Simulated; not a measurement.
# Ga3Pt5: one candidate structure, part 2 of 4

Aim: relax Ga3Pt5 from this start, structure reported for this formula (Cmmm, No. 65), and see where it ends.

DFT PBE, scalar-relativistic, plane waves, PAW.

## (3) A loose first relaxation

input.yaml, as its differences from that of step 2:

```diff
@@ -27 +27,6 @@
   eigenvalues: true
+relax:
+  adjacent_minimum: "off"
+  f_tol: 0.04
+  max_steps: 70
+  cell: { stress_tol: 0.4 }
```

Run with:

```sh
> dft run input.yaml --threads 1 --pin off --max-ram 2560MiB --backend cpu --events-out ev --progress --plain --runs-dir out
```

The log of the run:

```text
Warning: RAYON_NUM_THREADS=1 ignored (pool sized by the plan → 1); use --threads N
Engine: dft, aarch64-unknown-linux-gnu
Pseudopotentials: kind: paw
Pseudopotential: Ga, paw, valence charge 13, recommended cutoff 420 eV (normal), Ga.paw
Pseudopotential: Pt, paw, valence charge 18, recommended cutoff 420 eV (normal), Pt.paw
Functional definition: PBE
  parameter kappa = 0.804
  parameter beta = 0.06672455060314922
  exchange = pbe_x(kappa = kappa, mu = beta*pi^2/3)
  correlation = pbe_c(beta = beta)
Crystal: 8 atoms, lattice volume = 117.948 Å³
Basis set: ecut = 420 eV, 2301 PW (Γ), exchange–correlation on 80×80×54 points (8 copies of the dense FFT grid, shifted against one another)
Bands: 78, of which v1, the nominal top of the filled ones, is band 65 counted from 1 (64 counted from 0)
Symmetry: 8 space group operations
Space group: Cmmm (ITA 65), of the structure as read, at distance tolerance 4.9e-5 Å
k-points: 21 of 64
Non-local potential: Ga, projectors of the file, l = 0: 2, l = 1: 2, l = 2: 3, l = 3: 1
Non-local potential: Pt, projectors of the file, l = 0: 3, l = 1: 2, l = 2: 2, l = 3: 1
PAW form: soft (Blöchl's): semilocal exchange-correlation on the pseudo side does not see the compensation charge
PAW one-centre angular grid: Ga, 590 points (default); XC on 64 Gauss nodes
PAW one-centre angular grid: Pt, 590 points (default); XC on 64 Gauss nodes
Initial density: superposition of atomic densities (neutral atoms: chi_scale 0, normalization atom), corrected by the library's trained network
Initial wavefunctions: pseudopotential atomic-orbital guess
Functional: x = pbe(κ = 0.804, μ = 0.2195149727645171), c = pbe(β = 0.06672455060314922)
SCF iter   1: F=—  HF=-73968.058897 eV  |F-HF|=—  |Δ(HF+E_count)|=         —  Δρ=4.00e-3  dr2=1.63e-2  ethr=1.77e-3  ⟨swp⟩=5.2  Hψ=5377  notcnv=0  defer=34
preconditioner: auto → Resta (q_TF=auto, 2.769 Å⁻¹)  ε∞=7.5  [insulator: Δε(μ)=0.171 eV  Ē_g=12.680 eV  σ=0.100 eV  W_gap=0.65  n_scr=38 (ndim 8)  ℏωp=32.3 eV  f_vac=0.000  D(μ)=1.90/eV (n_scr^D=10)  ε∞_Penn≈7.5]
SCF iter   2: F=—  HF=-73968.062810 eV  |F-HF|=—  |Δ(HF+E_count)|=   3.91e-3  Δρ=2.11e-3  dr2=4.59e-3  ethr=1.27e-5  ⟨swp⟩=1.9  Hψ=2243  notcnv=0  defer=39
SCF iter   3: F=—  HF=-73968.062705 eV  |F-HF|=—  |Δ(HF+E_count)|=   1.05e-4  Δρ=2.66e-4  dr2=1.04e-4  ethr=3.56e-6  ⟨swp⟩=2.0  Hψ=2106  notcnv=0  defer=39
SCF iter   4: F=—  HF=-73968.062696 eV  |F-HF|=—  |Δ(HF+E_count)|=   9.01e-6  Δρ=1.22e-4  dr2=1.35e-5  ethr=8.02e-8  ⟨swp⟩=2.0  Hψ=2442  notcnv=0  defer=39
SCF iter   5: F=—  HF=-73968.062693 eV  |F-HF|=—  |Δ(HF+E_count)|=   3.60e-6  Δρ=3.98e-5  dr2=1.83e-6  ethr=1.05e-8  ⟨swp⟩=2.0  Hψ=2389  notcnv=0  defer=39
SCF iter   6: F=—  HF=-73968.062692 eV  |F-HF|=—  |Δ(HF+E_count)|=   9.81e-7  Δρ=1.38e-5  dr2=2.30e-7  ethr=1.42e-9  ⟨swp⟩=2.0  Hψ=2324  notcnv=0  defer=39
SCF iter   7: F=-73968.062692 eV  HF=-73968.062692 eV  |F-HF|=2.27e-9  |Δ(HF+E_count)|=   3.42e-8  Δρ=2.83e-6  dr2=8.60e-9  ethr=7.75e-11  ⟨swp⟩=8.2  Hψ=6624  notcnv=0
SCF 1 converged in 7 iterations: F = -73968.062692 eV  dr2 = 8.60e-9
relax step   1: F+E_penalty+E_count = -73968.06269162 eV  Δ(F+E_penalty+E_count) = +0.000e0 eV  max|allowed force component| = 1.373e0 eV/Å  Δτ_max = 0.0000 Å  P = +7.386 GPa  Ω = 117.948 Å³  (7 SCF iters, dr2 threshold 1.00e-7 eV, accepted)
Crystal: 8 atoms, lattice volume = 126.061 Å³
Basis set: ecut = 420 eV, 2493 PW (Γ), exchange–correlation on 80×80×54 points (8 copies of the dense FFT grid, shifted against one another)
Initial density: handed on by an earlier stage of this run
Initial wavefunctions: those handed on with the density
iter 1 solved again at ethr=5.44e-4 eV; its pass at ethr=3.10e-3 eV (dr2=7.02e-1 eV) is discarded
SCF iter   1: F=—  HF=-73968.572911 eV  |F-HF|=—  |Δ(HF+E_count)|=         —  Δρ=2.59e-2  dr2=7.13e-1  ethr=5.44e-4  ⟨swp⟩=1.4  Hψ=7238  notcnv=0
preconditioner: auto → Resta (q_TF=auto, 2.739 Å⁻¹)  ε∞=7.5  [insulator: Δε(μ)=0.127 eV  Ē_g=12.202 eV  σ=0.100 eV  W_gap=0.54  n_scr=46 (ndim 8)  ℏωp=31.2 eV  f_vac=0.000  D(μ)=1.83/eV (n_scr^D=8)  ε∞_Penn≈7.5]
SCF iter   2: F=—  HF=-73968.440578 eV  |F-HF|=—  |Δ(HF+E_count)|=   1.32e-1  Δρ=1.28e-2  dr2=1.76e-1  ethr=5.44e-4  ⟨swp⟩=2.1  Hψ=1952  notcnv=0
SCF iter   3: F=—  HF=-73968.413360 eV  |F-HF|=—  |Δ(HF+E_count)|=   2.72e-2  Δρ=1.62e-3  dr2=2.16e-3  ethr=1.36e-4  ⟨swp⟩=2.3  Hψ=2872  notcnv=0  defer=10
SCF iter   4: F=—  HF=-73968.412083 eV  |F-HF|=—  |Δ(HF+E_count)|=   1.28e-3  Δρ=8.64e-4  dr2=7.55e-4  ethr=1.67e-6  ⟨swp⟩=2.1  Hψ=2945  notcnv=0  defer=10
SCF iter   5: F=—  HF=-73968.411976 eV  |F-HF|=—  |Δ(HF+E_count)|=   1.07e-4  Δρ=3.59e-4  dr2=1.49e-4  ethr=5.85e-7  ⟨swp⟩=2.0  Hψ=2081  notcnv=0  defer=10
SCF iter   6: F=—  HF=-73968.411957 eV  |F-HF|=—  |Δ(HF+E_count)|=   1.95e-5  Δρ=8.11e-5  dr2=1.04e-5  ethr=1.16e-7  ⟨swp⟩=2.0  Hψ=2313  notcnv=0  defer=10
SCF iter   7: F=—  HF=-73968.411955 eV  |F-HF|=—  |Δ(HF+E_count)|=   1.97e-6  Δρ=3.06e-5  dr2=7.38e-7  ethr=6.20e-10  ⟨swp⟩=5.7  Hψ=8132  notcnv=0
SCF iter   8: F=-73968.411954 eV  HF=-73968.411954 eV  |F-HF|=4.28e-8  |Δ(HF+E_count)|=   8.15e-7  Δρ=8.36e-6  dr2=7.71e-8  ethr=5.72e-10  ⟨swp⟩=5.8  Hψ=5990  notcnv=0
SCF 2 converged in 8 iterations: F = -73968.411954 eV  dr2 = 7.71e-8
relax step   2: F+E_penalty+E_count = -73968.41195400 eV  Δ(F+E_penalty+E_count) = -3.493e-1 eV  max|allowed force component| = 5.721e-1 eV/Å  Δτ_max = 0.1786 Å  P = -5.648 GPa  Ω = 126.061 Å³  energy of the carried Pulay correction = -4.319e-3 eV  (8 SCF iters, dr2 threshold 8.00e-7 eV, accepted)
Crystal: 8 atoms, lattice volume = 123.354 Å³
Basis set: ecut = 420 eV, 2433 PW (Γ), exchange–correlation on 80×80×54 points (8 copies of the dense FFT grid, shifted against one another)
iter 1 solved again at ethr=3.92e-5 eV; its pass at ethr=3.10e-3 eV (dr2=5.06e-2 eV) is discarded
SCF iter   1: F=—  HF=-73968.546515 eV  |F-HF|=—  |Δ(HF+E_count)|=         —  Δρ=9.38e-3  dr2=5.06e-2  ethr=3.92e-5  ⟨swp⟩=1.6  Hψ=6872  notcnv=0
preconditioner: auto → Resta (q_TF=auto, 2.749 Å⁻¹)  ε∞=7.5  [insulator: Δε(μ)=0.120 eV  Ē_g=12.357 eV  σ=0.100 eV  W_gap=0.54  n_scr=38 (ndim 8)  ℏωp=31.5 eV  f_vac=0.000  D(μ)=1.78/eV (n_scr^D=8)  ε∞_Penn≈7.5]
SCF iter   2: F=—  HF=-73968.535005 eV  |F-HF|=—  |Δ(HF+E_count)|=   1.15e-2  Δρ=4.60e-3  dr2=1.20e-2  ethr=3.92e-5  ⟨swp⟩=2.1  Hψ=2831  notcnv=0
SCF iter   3: F=—  HF=-73968.533207 eV  |F-HF|=—  |Δ(HF+E_count)|=   1.80e-3  Δρ=5.08e-4  dr2=2.61e-4  ethr=9.30e-6  ⟨swp⟩=2.0  Hψ=2838  notcnv=0
SCF iter   4: F=—  HF=-73968.533182 eV  |F-HF|=—  |Δ(HF+E_count)|=   2.56e-5  Δρ=2.48e-4  dr2=5.60e-5  ethr=2.03e-7  ⟨swp⟩=2.0  Hψ=2780  notcnv=0
SCF iter   5: F=—  HF=-73968.533189 eV  |F-HF|=—  |Δ(HF+E_count)|=   6.72e-6  Δρ=9.02e-5  dr2=8.69e-6  ethr=4.34e-8  ⟨swp⟩=2.0  Hψ=2089  notcnv=0
SCF iter   6: F=-73968.533189 eV  HF=-73968.533190 eV  |F-HF|=1.69e-7  |Δ(HF+E_count)|=   1.13e-6  Δρ=1.98e-5  dr2=4.49e-7  ethr=6.20e-10  ⟨swp⟩=3.7  Hψ=6821  notcnv=0
SCF 3 converged in 6 iterations: F = -73968.533189 eV  dr2 = 4.49e-7
relax step   3: F+E_penalty+E_count = -73968.53318946 eV  Δ(F+E_penalty+E_count) = -1.212e-1 eV  max|allowed force component| = 1.987e-1 eV/Å  Δτ_max = 0.0714 Å  P = -1.748 GPa  Ω = 123.354 Å³  energy of the carried Pulay correction = -2.910e-3 eV  (6 SCF iters, dr2 threshold 8.00e-7 eV, accepted)
Crystal: 8 atoms, lattice volume = 122.102 Å³
Basis set: ecut = 420 eV, 2377 PW (Γ), exchange–correlation on 80×80×54 points (8 copies of the dense FFT grid, shifted against one another)
iter 1 solved again at ethr=9.29e-6 eV; its pass at ethr=3.10e-3 eV (dr2=1.20e-2 eV) is discarded
SCF iter   1: F=—  HF=-73968.552039 eV  |F-HF|=—  |Δ(HF+E_count)|=         —  Δρ=4.59e-3  dr2=1.17e-2  ethr=9.29e-6  ⟨swp⟩=2.0  Hψ=7708  notcnv=0
preconditioner: auto → Resta (q_TF=auto, 2.753 Å⁻¹)  ε∞=7.5  [insulator: Δε(μ)=0.131 eV  Ē_g=12.427 eV  σ=0.100 eV  W_gap=0.55  n_scr=38 (ndim 8)  ℏωp=31.7 eV  f_vac=0.000  D(μ)=1.81/eV (n_scr^D=8)  ε∞_Penn≈7.5]
SCF iter   2: F=—  HF=-73968.549376 eV  |F-HF|=—  |Δ(HF+E_count)|=   2.66e-3  Δρ=2.26e-3  dr2=2.83e-3  ethr=9.07e-6  ⟨swp⟩=2.0  Hψ=1851  notcnv=0
SCF iter   3: F=—  HF=-73968.548949 eV  |F-HF|=—  |Δ(HF+E_count)|=   4.27e-4  Δρ=2.31e-4  dr2=5.54e-5  ethr=2.19e-6  ⟨swp⟩=2.0  Hψ=2486  notcnv=0
SCF iter   4: F=—  HF=-73968.548952 eV  |F-HF|=—  |Δ(HF+E_count)|=   3.52e-6  Δρ=1.27e-4  dr2=1.28e-5  ethr=4.30e-8  ⟨swp⟩=2.0  Hψ=2552  notcnv=0
SCF iter   5: F=—  HF=-73968.548950 eV  |F-HF|=—  |Δ(HF+E_count)|=   2.16e-6  Δρ=4.34e-5  dr2=1.85e-6  ethr=9.90e-9  ⟨swp⟩=2.0  Hψ=2017  notcnv=0
SCF iter   6: F=-73968.548950 eV  HF=-73968.548950 eV  |F-HF|=8.75e-8  |Δ(HF+E_count)|=   1.35e-7  Δρ=9.91e-6  dr2=9.75e-8  ethr=6.20e-10  ⟨swp⟩=5.2  Hψ=6760  notcnv=0
SCF 4 converged in 6 iterations: F = -73968.548950 eV  dr2 = 9.75e-8
relax step   4: F+E_penalty+E_count = -73968.54894998 eV  Δ(F+E_penalty+E_count) = -1.576e-2 eV  max|allowed force component| = 1.746e-2 eV/Å  Δτ_max = 0.0348 Å  P = +0.359 GPa  Ω = 122.102 Å³  energy of the carried Pulay correction = -2.248e-3 eV  (6 SCF iters, dr2 threshold 8.00e-7 eV, accepted)
Crystal: 8 atoms, lattice volume = 122.318 Å³
Basis set: ecut = 420 eV, 2385 PW (Γ), exchange–correlation on 80×80×54 points (8 copies of the dense FFT grid, shifted against one another)
iter 1 solved again at ethr=2.92e-7 eV; its pass at ethr=3.10e-3 eV (dr2=3.77e-4 eV) is discarded
SCF iter   1: F=—  HF=-73968.549677 eV  |F-HF|=—  |Δ(HF+E_count)|=         —  Δρ=6.30e-4  dr2=2.76e-4  ethr=2.92e-7  ⟨swp⟩=3.0  Hψ=6738  notcnv=0
preconditioner: auto → Resta (q_TF=auto, 2.753 Å⁻¹)  ε∞=7.5  [insulator: Δε(μ)=0.115 eV  Ē_g=12.405 eV  σ=0.100 eV  W_gap=0.52  n_scr=38 (ndim 8)  ℏωp=31.7 eV  f_vac=0.000  D(μ)=1.88/eV (n_scr^D=10)  ε∞_Penn≈7.5]
SCF iter   2: F=—  HF=-73968.549629 eV  |F-HF|=—  |Δ(HF+E_count)|=   4.80e-5  Δρ=3.22e-4  dr2=6.69e-5  ethr=2.14e-7  ⟨swp⟩=1.2  Hψ=1656  notcnv=0
SCF iter   3: F=—  HF=-73968.549618 eV  |F-HF|=—  |Δ(HF+E_count)|=   1.10e-5  Δρ=4.57e-5  dr2=2.15e-6  ethr=5.19e-8  ⟨swp⟩=2.0  Hψ=2545  notcnv=0
iter 4 did not close the SCF: its close was put off for the readings that it lacked (scf_convergence_deferred on its scf_iter line)
SCF iter   4: F=-73968.549616 eV  HF=-73968.549617 eV  |F-HF|=2.78e-7  |Δ(HF+E_count)|=   9.53e-7  Δρ=1.91e-5  dr2=3.50e-7  ethr=1.66e-9  ⟨swp⟩=2.0  Hψ=2475  notcnv=0
iter 5 did not close the SCF: its close was put off for the readings that it lacked (scf_convergence_deferred on its scf_iter line)
SCF iter   5: F=-73968.549616 eV  HF=-73968.549617 eV  |F-HF|=1.69e-8  |Δ(HF+E_count)|=   8.79e-8  Δρ=5.55e-6  dr2=3.48e-8  ethr=2.71e-10  ⟨swp⟩=2.0  Hψ=2094  notcnv=0
SCF iter   6: F=-73968.549616 eV  HF=-73968.549616 eV  |F-HF|=4.22e-10  |Δ(HF+E_count)|=   6.75e-9  Δρ=1.01e-6  dr2=1.13e-9  ethr=2.70e-11  ⟨swp⟩=2.0  Hψ=5351  notcnv=0
SCF 5 converged in 6 iterations: F = -73968.549616 eV  dr2 = 1.13e-9
relax step   5: F+E_penalty+E_count = -73968.54961649 eV  Δ(F+E_penalty+E_count) = -6.665e-4 eV  max|allowed force component| = 7.014e-3 eV/Å  Δτ_max = 0.0032 Å  P = +0.003 GPa  Ω = 122.318 Å³  energy of the carried Pulay correction = -2.362e-3 eV  (6 SCF iters, dr2 threshold 8.00e-7 eV, accepted)
Initial wavefunctions: pseudopotential atomic-orbital guess (no wavefunctions were taken with the density)
iter 1 solved again at ethr=2.60e-8 eV; its pass at ethr=3.10e-3 eV (dr2=3.35e-5 eV) is discarded
SCF iter   1: F=—  HF=-73968.550808 eV  |F-HF|=—  |Δ(HF+E_count)|=         —  Δρ=5.52e-4  dr2=9.42e-6  ethr=2.60e-8  ⟨swp⟩=3.0  Hψ=9860  notcnv=0
preconditioner: auto → Resta (q_TF=auto, 2.753 Å⁻¹)  ε∞=7.5  [insulator: Δε(μ)=0.116 eV  Ē_g=12.405 eV  σ=0.100 eV  W_gap=0.52  n_scr=38 (ndim 8)  ℏωp=31.7 eV  f_vac=0.000  D(μ)=1.88/eV (n_scr^D=10)  ε∞_Penn≈7.5]
SCF iter   2: F=—  HF=-73968.551546 eV  |F-HF|=—  |Δ(HF+E_count)|=   7.39e-4  Δρ=2.83e-4  dr2=3.27e-6  ethr=7.30e-9  ⟨swp⟩=2.0  Hψ=1953  notcnv=0
SCF iter   3: F=—  HF=-73968.551795 eV  |F-HF|=—  |Δ(HF+E_count)|=   2.49e-4  Δρ=4.24e-5  dr2=7.06e-8  ethr=2.54e-9  ⟨swp⟩=2.0  Hψ=1985  notcnv=0
SCF iter   4: F=—  HF=-73968.551801 eV  |F-HF|=—  |Δ(HF+E_count)|=   5.40e-6  Δρ=5.61e-6  dr2=1.02e-8  ethr=5.47e-11  ⟨swp⟩=2.0  Hψ=2554  notcnv=0
iter 5 did not close the SCF: its close was put off for the readings that it lacked (scf_convergence_deferred on its scf_iter line)
SCF iter   5: F=-73968.551801 eV  HF=-73968.551801 eV  |F-HF|=1.00e-9  |Δ(HF+E_count)|=   6.58e-8  Δρ=8.00e-7  dr2=2.25e-10  ethr=7.87e-12  ⟨swp⟩=2.1  Hψ=2521  notcnv=0
SCF iter   6: F=-73968.551801 eV  HF=-73968.551801 eV  |F-HF|=1.46e-10  |Δ(HF+E_count)|=   1.21e-9  Δρ=2.80e-7  dr2=4.99e-11  ethr=1.00e-12  ⟨swp⟩=2.0  Hψ=4816  notcnv=0
SCF 6 converged in 6 iterations: F = -73968.551801 eV  dr2 = 4.99e-11
relax step   6: F+E_penalty+E_count = -73968.55180091 eV  Δ(F+E_penalty+E_count) = -2.184e-3 eV  max|allowed force component| = 7.102e-3 eV/Å  Δτ_max = 0.0000 Å  P = -0.011 GPa  Ω = 122.318 Å³  stress off target by 6.19e-2 GPa  SCF on the basis re-selected at this cell (its energy is not comparable with the rows above)  (6 SCF iters)
basis re-selected at this cell: Δ(F+E_penalty+E_count) = -2.184e-3 eV, ΔP = -0.014 GPa vs the last step (what re-selecting the basis moved, of the pressure what is left beyond the Pulay correction that the steps carried, after the strain that the cell walked since its last selection, with what the two solves' SCF thresholds leave and, on support functions, any second-order correction that the steps lacked; it is no measure of the basis error at this ecutwfc). This SCF's stress stands 6.19e-2 GPa from its target on what of the cell is left free (relax.cell.stress_tol is 4.00e-1 GPa) and its largest allowed force component is 7.10e-3 eV/Å (relax.f_tol is 4.00e-2 eV/Å): within both
SCF converged after 6 iterations
Free energy (F): -73968.551801 eV
Harris-Foulkes:  -73968.551801 eV  (|F-HF|=1.46e-10)
Internal energy: -73968.542409 eV  (E = F + TS)
E sigma→0 (E₀):  -73968.547105 eV
Entropy (-TS):   -0.009392 eV (-1.174 meV/atom)
Fermi energy:    19.421051 eV
--- Per-component energies (eV) ---
  E_band       = -770.259011
  E_kinetic    = 3542.071333
  E_local      = -12619.586932  (includes V_loc(G=0)·N_el)
  E_nonlocal   = 2278.904835
  E_hartree    = 5204.699548
  E_xc         = -1517.541945
  E_vxc        = -1690.526039  (∫ρ·V_xc dr)
  E_paw        = -53245.149446  (= ΣΔE_a)
  E_vpaw       = -2690.521578  (= ΣTr[D̂ρ^β])
  E_aug_tail   = 0.000675  (compensation charges beyond the density's cutoff)
  E_ewald      = -17611.940477
  E_smearing   = -0.009392  (= −TS)
  E_closure    = -0.000000  (closes the sum)
  Σ components = -73968.551801   (vs F -73968.551801, Δ=0.00e0)
--- Forces (eV/Å), atoms counted from 1 ---
  atom   1  Ga     0.00000000     0.00008803    -0.00000000
  atom   2  Ga    -0.00000000    -0.00008803     0.00000000
  atom   3  Ga     0.00000000     0.00000000     0.00000000
  atom   4  Pt     0.00000000    -0.00000000    -0.00000000
  atom   5  Pt     0.00000000     0.00000000    -0.00000000
  atom   6  Pt     0.00000000     0.00000000    -0.00000000
  atom   7  Pt    -0.00710152     0.00000000    -0.00000000
  atom   8  Pt     0.00710152     0.00000000     0.00000000
  max |Σ_I F_I| component: 8.67e-19 eV/Å
--- Stress (GPa, compression-positive) ---
       -0.061864       0.000000       0.000000
        0.000000       0.050994      -0.000000
        0.000000      -0.000000      -0.021480
  P = ⅓ Tr σ = -0.0108 GPa (-0.108 kbar)
--- Band table (eV; the first three rows and the last of 21) ---
  k-point 0: bands = ["-79.2538", "-79.2524", "-79.1744", "-79.1742", "-79.1061", "-33.5903", "-33.5769", "-33.5427", "-33.5283", "-33.5109", "-33.5003", "-33.4831", "-33.4471", "-33.4268", "-33.4043", "-33.3873", "-33.3645", "-33.3631", "-33.2950", "-33.2219", "4.0106", "4.0115", "4.0648", "4.0776", "4.0802", "4.0841", "4.1013", "4.1177", "4.1232", "4.1543", "4.1668", "4.1722", "4.1722", "4.2229", "4.2451", "7.8452", "11.3140", "11.6134", "12.9218", "13.0253", "13.8200", "13.8332", "13.8358", "14.0205", "14.2372", "14.2611", "14.4775", "14.8814", "15.8169", "16.0171", "16.0696", "16.1884", "16.3877", "16.5617", "16.9116", "17.1113", "17.2928", "17.3203", "17.7273", "17.7645", "17.9750", "17.9886", "18.0998", "18.4504", "19.1935", "19.6049", "20.0696", "20.2740", "22.1776", "23.7973", "24.5134", "24.6140", "25.0730", "26.2577", "26.5785", "26.6190", "26.9429", "27.6334"]
  k-point 1: bands = ["-79.2534", "-79.2524", "-79.1747", "-79.1742", "-79.1061", "-33.5921", "-33.5734", "-33.5665", "-33.5294", "-33.5073", "-33.5017", "-33.4972", "-33.4508", "-33.4056", "-33.3813", "-33.3811", "-33.3792", "-33.3606", "-33.2987", "-33.2234", "4.0396", "4.0431", "4.0612", "4.0659", "4.0731", "4.0891", "4.1052", "4.1059", "4.1244", "4.1375", "4.1662", "4.1735", "4.1738", "4.2324", "4.2394", "8.5397", "11.2873", "11.4997", "12.9542", "13.2346", "13.5668", "13.5786", "14.2514", "14.2633", "14.6622", "14.7194", "14.7625", "15.1597", "15.3006", "15.5182", "16.0627", "16.0714", "16.4575", "16.6935", "16.7326", "16.9617", "17.0490", "17.2644", "17.3421", "17.3594", "17.5633", "17.8842", "17.8846", "18.2639", "18.9645", "19.9752", "20.5109", "21.7317", "21.8585", "22.2223", "22.3799", "23.7851", "24.2482", "24.9888", "25.6405", "26.7963", "26.9912", "27.0353"]
  k-point 2: bands = ["-79.2530", "-79.2524", "-79.1751", "-79.1741", "-79.1061", "-33.6191", "-33.5575", "-33.5566", "-33.5479", "-33.5189", "-33.4837", "-33.4737", "-33.4670", "-33.4280", "-33.4036", "-33.3606", "-33.3567", "-33.3546", "-33.3014", "-33.2248", "4.0328", "4.0473", "4.0532", "4.0826", "4.0841", "4.1049", "4.1091", "4.1254", "4.1277", "4.1410", "4.1429", "4.1688", "4.1731", "4.2119", "4.2524", "10.3503", "10.4169", "11.0312", "12.2546", "13.4485", "13.4677", "13.8706", "14.5644", "14.6458", "14.8551", "14.9015", "15.0038", "15.5708", "15.7723", "15.7975", "15.8785", "16.4394", "16.4638", "16.5425", "16.6110", "16.7205", "16.7325", "16.7919", "16.9355", "17.4182", "17.4548", "17.4637", "17.5096", "18.0434", "18.5705", "19.2715", "20.8255", "21.6572", "21.7329", "22.0889", "22.4906", "22.8220", "23.2537", "24.6532", "24.7429", "24.9460", "25.9932", "27.7588"]
  k-point 20: bands = ["-79.2530", "-79.2524", "-79.1742", "-79.1742", "-79.1070", "-33.5984", "-33.5585", "-33.5532", "-33.5152", "-33.4815", "-33.4779", "-33.4343", "-33.4328", "-33.4261", "-33.4252", "-33.3999", "-33.3586", "-33.3556", "-33.3542", "-33.2868", "4.0423", "4.0692", "4.0853", "4.0905", "4.0942", "4.1034", "4.1108", "4.1166", "4.1419", "4.1530", "4.1609", "4.1626", "4.1872", "4.2041", "4.2556", "11.4743", "11.4773", "11.8802", "12.2610", "12.3706", "13.4024", "14.1001", "14.1520", "14.3230", "14.6147", "14.7129", "14.7345", "14.7429", "15.1597", "15.2511", "15.2730", "15.5116", "15.8090", "16.2186", "16.5116", "16.5271", "16.5615", "16.6212", "16.6374", "17.1419", "17.3856", "17.3909", "17.4409", "18.0213", "19.1775", "19.2943", "19.8779", "20.0781", "23.4823", "25.4158", "25.4321", "25.6243", "26.3581", "26.5934", "26.6478", "26.7483", "27.3020", "27.5647"]
--- Relaxed structure (5 steps of the walk, 5 accepted, 1 SCFs on fresh bases) ---
  F+E_penalty+E_count = -73968.55180091 eV   max|allowed force component| = 7.102e-3 eV/Å   (the final SCF, on the basis selected at the relaxed cell)
  cell:  # Å, volume = 122.3178 Å³
    - [3.7902758259044176, -4.062331011116781, 0.0]
    - [3.7902758259044176, 4.062331011116781, 0.0]
    - [0.0, 0.0, 3.9720404634006283]
  atoms:
    - { symbol: Ga, position: [0.7149370846775408, 0.2850629153224592, 0.5000000000000001] }
    - { symbol: Ga, position: [0.2850629153224592, 0.7149370846775408, 0.5000000000000001] }
    - { symbol: Ga, position: [2.914521969047137e-20, 2.914521969047137e-20, 0.0] }
    - { symbol: Pt, position: [0.0, 0.5, 0.0] }
    - { symbol: Pt, position: [0.5, 0.0, 0.0] }
    - { symbol: Pt, position: [0.5, 0.5, 0.0] }
    - { symbol: Pt, position: [0.2103624462611701, 0.2103624462611701, 0.5000000000000001] }
    - { symbol: Pt, position: [0.7896375537388299, 0.7896375537388299, 0.5000000000000001] }
```

Run time: 94 s. Hardware: 1 thread of Arm Neoverse V1, shared host; peak memory 0.48 GiB.

The steps of the relaxation:

| step | energy from step 1 (eV/cell) | largest force component (eV/Å) | pressure (GPa) | volume (Å³) |
| --- | --- | --- | --- | --- |
| 1 | 0.0000 | 1.3727 | 7.39 | 117.95 |
| 2 | -0.3493 | 0.5721 | -5.65 | 126.06 |
| 3 | -0.4705 | 0.1987 | -1.75 | 123.35 |
| 4 | -0.4863 | 0.0175 | 0.36 | 122.10 |
| 5 | -0.4869 | 0.0070 | 0.00 | 122.32 |
| 6 | -0.4891 | 0.0071 | -0.01 | 122.32 |

Step 1 is the start. Step 6 repeats the geometry before it on a plane-wave basis chosen anew for that cell, so its energy need not be comparable with the rows above.

Lengths and angles in the start's conventional setting:

|  | before | after | change |
| --- | --- | --- | --- |
| a (Å) | 7.440 | 7.581 | +1.9 % |
| b (Å) | 8.031 | 8.125 | +1.2 % |
| c (Å) | 3.948 | 3.972 | +0.6 % |
| volume (Å³/atom) | 14.74 | 15.29 | +3.7 % |
| shortest distance (Å) | 2.588 | 2.547 | -1.6 % |
| space group (0.01 Å) | Cmmm | Cmmm | same |

Forces and stress were held to the start's 8 operations: a distortion of lower symmetry was not tested.

[end of part 2 of 4]
